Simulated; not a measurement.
# SiC: a frozen normal mode, part 2 of 2

This session takes SiC and sets out to trace the energy along mode 20.

DFT r2SCAN, scalar-relativistic, plane waves, PAW. The steps go on from the part before.

## 9. At x = 0.075 Å

Input file input.yaml:

```yaml
crystal:
  lattice:
    - [3.0775593349, 0.0, 0.0]
    - [-1.5387796674, 2.6652445657, 0.0]
    - [0.0, 0.0, 10.076769142]
  atoms:
    - { symbol: Si, position: [0.6551052174, 0.324869765, 0.9378376197] }
    - { symbol: Si, position: [0.321771884, 0.6582030984, 0.4378376197] }
    - { symbol: Si, position: [-0.0112990001, -0.0082714421, 0.6878931817] }
    - { symbol: Si, position: [-0.0112990001, -0.0082714421, 0.1878931817] }
    - { symbol: C, position: [0.6929394847, 0.352566371, 0.7498040034] }
    - { symbol: C, position: [0.3596061514, 0.6858997043, 0.2498040034] }
    - { symbol: C, position: [0.0271811592, 0.0198979896, 0.5004641952] }
    - { symbol: C, position: [0.0271811592, 0.0198979896, 0.0004641952] }
basis:
  ecutwfc: 500
kpoints:
  mp_grid: { grid: [12, 12, 4] }
hamiltonian:
  xc: r2scan
scf:
  occupations: { method: gaussian, width: 0.05 }
output:
  forces: true
  stress: true
  eigenvalues: true
  write_density: true
  write_potential: true
  elf: true
  volumetric_format: npy
```

Started as:

```
$ dft run input.yaml --threads 2 --pin off --max-ram 5120MiB --backend cpu --events-out ev --progress --plain --runs-dir out
```

The log of the run (excerpt; [...] marks lines left out):

```text
[...]
SCF converged after 9 iterations
Free energy (F): -3564.894058 eV
[...]
E sigma→0 (E₀):  -3564.894058 eV
Fermi energy:    10.902430 eV
[...]
--- Forces (eV/Å), atoms counted from 1 ---
  atom   1  Si     1.81792728     1.50760450    -0.25001223
  atom   2  Si     1.19668978     1.50637042    -0.21807377
  atom   3  Si     1.15741299     1.47142540    -0.20048181
  atom   4  Si     1.78698065     1.47240008    -0.23209659
  atom   5  C     -1.15535472    -1.46293187     0.20244496
  atom   6  C     -1.77222637    -1.46408000     0.23471524
  atom   7  C     -1.18699619    -1.51486762     0.21415483
  atom   8  C     -1.84441981    -1.51591084     0.24929908
[...]
--- Stress (GPa, compression-positive) ---
        1.962975       0.814185      -2.967342
        0.814186       1.923871      -2.965775
       -2.967343      -2.965772       0.246142
  P = ⅓ Tr σ = 1.3777 GPa (13.777 kbar)
--- Band table (eV; the first three rows and the last of 292) ---
  k-point 0: bands = ["-6.8311", "-5.6160", "-5.5759", "-3.2116", "0.5425", "4.8569", "4.9044", "7.9884", "8.0157", "8.4702", "8.5105", "9.0321", "9.0634", "9.2347", "9.6174", "9.7984", "15.0270", "15.6180", "16.2511", "16.2640", "16.7347", "16.7763", "16.9682", "16.9977"]
[...]
```

Wall time 72 s (2 threads of Intel Xeon Platinum 8375C at 2.90GHz (Ice Lake), shared host); peak memory 0.98 GiB.

Density in a lattice plane of the grid's cell (edges 3.08 and 10.08 Å, at 0.020 of the third edge), which holds Si and C.

Ten even steps from '0' (0.07 e/Å³) to '9' (1.80 e/Å³):
```
76421135
11110111
00000000
00011110
01222221
00222221
01100011
43100012
87300015
99521137
76421125
11100011
00000000
00011110
01222221
00222220
01100011
43100012
87310025
99521138
```
Columns run along the first of these edges and rows up along the second, over one cell in 8 and 20 even steps from the bottom left corner. Atoms in the plane (fractional): Si at (0.99, 0.69), Si at (0.99, 0.19), C at (0.03, 0.50), C at (0.03, 0.00).

ELF in the same plane.

Ten even steps from '0' (0.03) to '9' (0.92):
```
67983698
55532355
00134310
11356542
13777785
32787883
22333442
99610158
88741268
03873586
67973688
55532345
00024310
12355542
13777784
31677872
32333432
99610049
78741268
03883686
```
Columns run along the first of these edges and rows up along the second, over one cell in 8 and 20 even steps from the bottom left corner. Atoms in the plane (fractional): Si at (0.99, 0.69), Si at (0.99, 0.19), C at (0.03, 0.50), C at (0.03, 0.00).

Both are smooth fields of the valence electrons: close to the nuclei they are not physical.

Outside the cores ELF peaks at 0.94 on the Si–C line, 0.9 Å from Si.

## 10. x = 0.045 Å

Input file input.yaml:

```yaml
crystal:
  lattice:
    - [3.0775593349, 0.0, 0.0]
    - [-1.5387796674, 2.6652445657, 0.0]
    - [0.0, 0.0, 10.076769142]
  atoms:
    - { symbol: Si, position: [0.6597297971, 0.3282551924, 0.9378376197] }
    - { symbol: Si, position: [0.3263964638, 0.6615885257, 0.4378376197] }
    - { symbol: Si, position: [-0.0067794001, -0.0049628653, 0.6878931817] }
    - { symbol: Si, position: [-0.0067794001, -0.0049628653, 0.1878931817] }
    - { symbol: C, position: [0.6824303575, 0.3448731559, 0.7498040034] }
    - { symbol: C, position: [0.3490970241, 0.6782064893, 0.2498040034] }
    - { symbol: C, position: [0.0163086955, 0.0119387937, 0.5004641952] }
    - { symbol: C, position: [0.0163086955, 0.0119387937, 0.0004641952] }
basis:
  ecutwfc: 500
kpoints:
  mp_grid: { grid: [12, 12, 4] }
hamiltonian:
  xc: r2scan
scf:
  occupations: { method: gaussian, width: 0.05 }
output:
  forces: true
  stress: true
  eigenvalues: true
```

Started as:

```
$ dft run input.yaml --threads 2 --pin off --max-ram 5120MiB --backend cpu --events-out ev --progress --plain --runs-dir out
```

The log of the run (excerpt; [...] marks lines left out):

```text
Warning: RAYON_NUM_THREADS=2 ignored (pool sized by the plan → 2); use --threads N
[...]
Pseudopotentials: kind: paw
Pseudopotential: Si, paw, valence charge 4, recommended cutoff 500 eV (meta_gga), Si.paw
Pseudopotential: C, paw, valence charge 4, recommended cutoff 500 eV (meta_gga), C.paw
Functional definition: r2SCAN
[...]
Crystal: 8 atoms, lattice volume = 82.654 Å³
Basis set: ecut = 500 eV, 2137 PW (Γ), exchange–correlation on 96×96×300 points (64 copies of the dense FFT grid, shifted against one another)
Bands: 24, of which v1, the nominal top of the filled ones, is band 16 counted from 1 (15 counted from 0)
Symmetry: 1 space group operations
Space group: P1 (ITA 1), of the structure as read, at distance tolerance 4.4e-5 Å
k-points: 292 of 576 (time reversal used)
[...]
SCF converged after 9 iterations
Free energy (F): -3565.177250 eV
[...]
E sigma→0 (E₀):  -3565.177250 eV
Fermi energy:    10.836468 eV
[...]
--- Forces (eV/Å), atoms counted from 1 ---
  atom   1  Si     1.01055775     0.89937799    -0.08753803
  atom   2  Si     0.78808724     0.89921620    -0.08074433
  atom   3  Si     0.76553125     0.87834356    -0.07423422
  atom   4  Si     0.99132775     0.87846934    -0.08107340
  atom   5  C     -0.76288606    -0.87338434     0.07503337
  atom   6  C     -0.98405324    -0.87351624     0.08206600
  atom   7  C     -0.78641388    -0.90419197     0.07946133
  atom   8  C     -1.02214187    -0.90431771     0.08700821
[...]
--- Stress (GPa, compression-positive) ---
        0.704981       0.293087      -1.749942
        0.293087       0.699884      -1.749814
       -1.749940      -1.749812       0.075588
  P = ⅓ Tr σ = 0.4935 GPa (4.935 kbar)
--- Band table (eV; the first three rows and the last of 292) ---
[... band rows left out ...]
[...]
```

It took 46 s on 2 threads of Intel Xeon Platinum 8375C at 2.90GHz (Ice Lake), shared host; peak memory 0.96 GiB.

## 11. All points together

All points in order; energies are free energies above the reference cell:

```tsv
x (Å)	ΔE (meV/cell)	force along the mode (eV/Å)	pressure (GPa)	gap on the mesh (eV)
-0.120	1138.7	19.189	3.6	1.91
-0.060	282.3	9.437	0.9	2.30
0.000	0.0	0.000	0.0	2.60
0.030	70.4	-4.699	0.2	2.48
0.045	158.6	-7.060	0.5	2.39
0.075	441.8	-11.832	1.4	2.21
0.090	637.4	-14.253	2.0	2.11
0.105	869.5	-16.703	2.7	2.01
```

Not run, since symmetry makes them alike: 0.120 repeats -0.120, -0.090 repeats 0.090, 0.060 repeats -0.060, -0.030 repeats 0.030. Energy, pressure and gap are the same there.

## 12. What came out

This closing draws on all 2 parts.

| quantity | value |
| --- | --- |
| harmonic wavenumber of the mode | 801 cm⁻¹ |
| the same from the force at an amplitude of 0.030 Å | 801 cm⁻¹ |

What this shows: The force at the smallest amplitude gives 801 cm⁻¹ against 801 cm⁻¹ from the phonon run, so the curve is close to a parabola there. No sampled point lies below the undisturbed cell. The gap on the mesh stays between 1.91 and 2.60 eV.
